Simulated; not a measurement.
# C₂H₅NSi: inputs that go wrong

Aim: try 3 inputs for C₂H₅NSi as typed, read how each ends, and find what has to change.

The runs use an electronic-structure code, Gaussian basis; the settings change from run to run.

### Step 1. The geometry

The structure was relaxed beforehand with PBE0-D4 in a triple-zeta def2 set.

9 atoms, charge 0, spin multiplicity 1.

Atoms are counted from 1 here; the program's logs count them from 0.

Bond lengths: C1–Si2 1.855 Å, C1–H5 1.093 Å, C1–H6 1.091 Å, C1–H7 1.093 Å, Si2–C3 1.778 Å, Si2–N4 1.793 Å, Si2–H8 1.479 Å, C3–N4 1.278 Å, C3–H9 1.092 Å. Angles: Si2–C1–H5 110.6°, Si2–C1–H6 110.2°, Si2–C1–H7 111.0°, H5–C1–H6 108.6°, H5–C1–H7 107.9°, H6–C1–H7 108.5°, C1–Si2–C3 123.9°, C1–Si2–N4 119.4°, C1–Si2–H8 114.5°, C3–Si2–N4 41.9°, C3–Si2–H8 120.1°, N4–Si2–H8 116.4°, Si2–C3–N4 69.7°, Si2–C3–H9 162.0°, N4–C3–H9 128.4°, Si2–N4–C3 68.4°.

### Step 2. Attempt 1

File in.yaml:

```yaml
crystal:
  periodic: [false, false, false]
  atoms:
    - {symbol: C, position_ang: [-0.492890, 1.307040, 0.021619]}
    - {symbol: Si, position_ang: [0.416422, -0.240911, -0.443912]}
    - {symbol: C, position_ang: [0.492293, -1.691986, 0.580891]}
    - {symbol: N, position_ang: [-0.415165, -1.823525, -0.308619]}
    - {symbol: H, position_ang: [-1.060100, 1.690294, -0.830456]}
    - {symbol: H, position_ang: [-1.187058, 1.105391, 0.839140]}
    - {symbol: H, position_ang: [0.201945, 2.087932, 0.340271]}
    - {symbol: H, position_ang: [1.351169, -0.083991, -1.579039]}
    - {symbol: H, position_ang: [0.781884, -2.396643, 1.363104]}
basis:
  gaussian: {orbitals: aug-cc-pVTZ}
hamiltonian: {xc: {name: HF}}
correlation: {method: mp2, frozen_orbitals: {C: 9}}
output: {forces: true}
```

Launch:

```bash
$ dft run in.yaml --threads 2 --pin off --events-out ev --progress --plain --max-ram 4352MiB
```

The log of the run:

```text
Functional definition: HF
  name "HF"
  cite "Fock, Z. Phys. 61, 126 (1930) doi:10.1007/BF01340294"
  parent pbe
  exchange = exact_x
  correlation = 0
Error: "frozen_orbitals" has no count for Si
```

Run time: 0.05 s. Hardware: 2 threads of Intel Xeon at 2.60GHz, shared host.

**Diagnosis.** The program refused the input. Frozen orbitals are typed for one element alone, and the program wants a count for each. To mend it, leave frozen_orbitals out, or give every element a count that its core really has.

### Step 3. Attempt 2

File in.yaml:

```yaml
crystal:
  periodic: [false, false, false]
  atoms:
    - {symbol: C, position_ang: [-0.271183, 0.873552, -0.094823]}
    - {symbol: Si, position_ang: [0.276482, -0.187633, -0.262209]}
    - {symbol: C, position_ang: [0.283470, -0.978154, 0.356092]}
    - {symbol: N, position_ang: [-0.334424, -1.304814, -0.224896]}
    - {symbol: H, position_ang: [-0.582162, 1.068093, -0.595562]}
    - {symbol: H, position_ang: [-0.726342, 0.767754, 0.582050]}
    - {symbol: H, position_ang: [0.104223, 1.444382, 0.206464]}
    - {symbol: H, position_ang: [1.043124, -0.112553, -0.953754]}
    - {symbol: H, position_ang: [0.554919, -1.331986, 0.698750]}
basis:
  gaussian: {orbitals: def2-TZVPD, fitting: {mean_field: cc-pVTZ-jkfit}}
total_charge: -1
magnetization: {spin_polarized: true, initial_magnetization: 1}
hamiltonian: {xc: {name: B97M-V}}
```

Same command.

The log of the run, cut to the lines that bear on the results:

```text
Functional definition: B97M-V
  name "B97M-V"
  cite "Mardirossian & Head-Gordon, J. Chem. Phys. 142, 074111 (2015) doi:10.1063/1.4907719"
  cite "Becke, J. Chem. Phys. 107, 8554 (1997) doi:10.1063/1.475007"
  cite "Vydrov & Van Voorhis, J. Chem. Phys. 133, 244103 (2010) doi:10.1063/1.3521275"
  # Of w^i u^j: cxij and so on, Table III.
[...]
  gx(w, u) = cx00 + cx01*u + cx02*u^2 + (cx10 + cx11*u)*w
  gss(w, u) = css00 + css02*u^2 + css10*w + (css32*w^3 + css42*w^4)*u^2
  gos(w, u) = cos00 + cos01*u + cos03*u^3 + cos10*w + cos32*w^3*u^2
[...]
      + integral(e_c_pw_mod_opposite_spin*gos(b97_w_opposite, b97_u_opposite)) + vv10(b, c)
508 factors; integrals over basis functions are off by at most 4.4e-1 eV
[...]
mean field -11424.47805615 eV, -419.8418247743 hartree, gradient 4.2e-5 eV, S^2 0.755926; 6 other end points of the search recorded, 0 dependent functions left out
reference -11424.47810791 eV, -419.8418266764 hartree; 20, 19 occupied and 179, 180 virtual orbitals, 508 factors
Total energy: -11424.47810791 eV, -419.8418266764 hartree
```

It took 66 s on 2 threads of Intel Xeon at 2.60GHz, shared host; peak memory 0.68 GiB.

**Diagnosis.** The run converged, but a converged run isn't a right one. The geometry is squeezed well below its size. The shortest distance is 0.56 Å (C3–H9), against 1.09 Å in the relaxed molecule. It also asks for charge -1 and multiplicity 2, another species or state than the molecule above. Its coordinates are also moved off the relaxed structure. Its energy is no property of the relaxed molecule. To mend it, use the relaxed coordinates, and set charge and spin to those of the species named.

### Step 4. Attempt 3

File in.yaml:

```yaml
crystal:
  periodic: [false, false, false]
  atoms:
    - {symbol: C, position_ang: [-0.395107, 1.345964, 0.014991]}
    - {symbol: Si, position_ang: [0.432397, -0.275943, -0.530613]}
    - {symbol: C, position_ang: [0.606943, -1.618590, 0.659519]}
    - {symbol: N, position_ang: [-0.375870, -1.775341, -0.350556]}
    - {symbol: H, position_ang: [-1.277391, 1.480635, -0.804584]}
    - {symbol: H, position_ang: [-1.215294, 0.956710, 0.936340]}
    - {symbol: H, position_ang: [0.136330, 2.289112, 0.206845]}
    - {symbol: H, position_ang: [1.499684, -0.000109, -1.584595]}
    - {symbol: Xx, position_ang: [0.494832, -2.341579, 1.433828]}
basis:
  gaussian: {orbitals: STO-3G}
hamiltonian: {xc: {name: B2GP-PLYP}}
accuracy: high
output: {forces: true}
```

Launched as before.

The log of the run:

```text
Error: YAML parse error: error: line 12 column 16: `Xx` is not an element symbol (H … Og, case-exact)
  --> <input>:12:16
   |
10 |     - {symbol: H, position_ang: [0.136330, 2.289112, 0.206845]}
11 |     - {symbol: H, position_ang: [1.499684, -0.000109, -1.584595]}
12 |     - {symbol: Xx, position_ang: [0.494832, -2.341579, 1.433828]}
   |                ^ `Xx` is not an element symbol (H … Og, case-exact)
13 | basis:
14 |   gaussian: {orbitals: STO-3G}
   |
```

Run time: 0.05 s. Hardware: 2 threads of Intel Xeon at 2.60GHz, shared host.

**Diagnosis.** Refused before any calculation. An element symbol is wrong. Its coordinates are also moved off the relaxed structure. To mend it, correct the symbol.

### Step 5. Summary

```tsv
attempt	level	ended	cause	time
1	MP2/aug-cc-pVTZ	refused	frozen orbitals are typed for one element alone, and the program wants a count for each	0.05 s
2	B97M-V/def2-TZVPD	converged	the geometry is squeezed well below its size	66 s
3	B2GP-PLYP/STO-3G	refused	an element symbol is wrong	0.05 s
```

2 refused, 1 converged. A refusal costs next to no computing time. The dangerous case is the input that converges on a wrong geometry, charge, spin, basis or grid: often only a look at the input shows it.
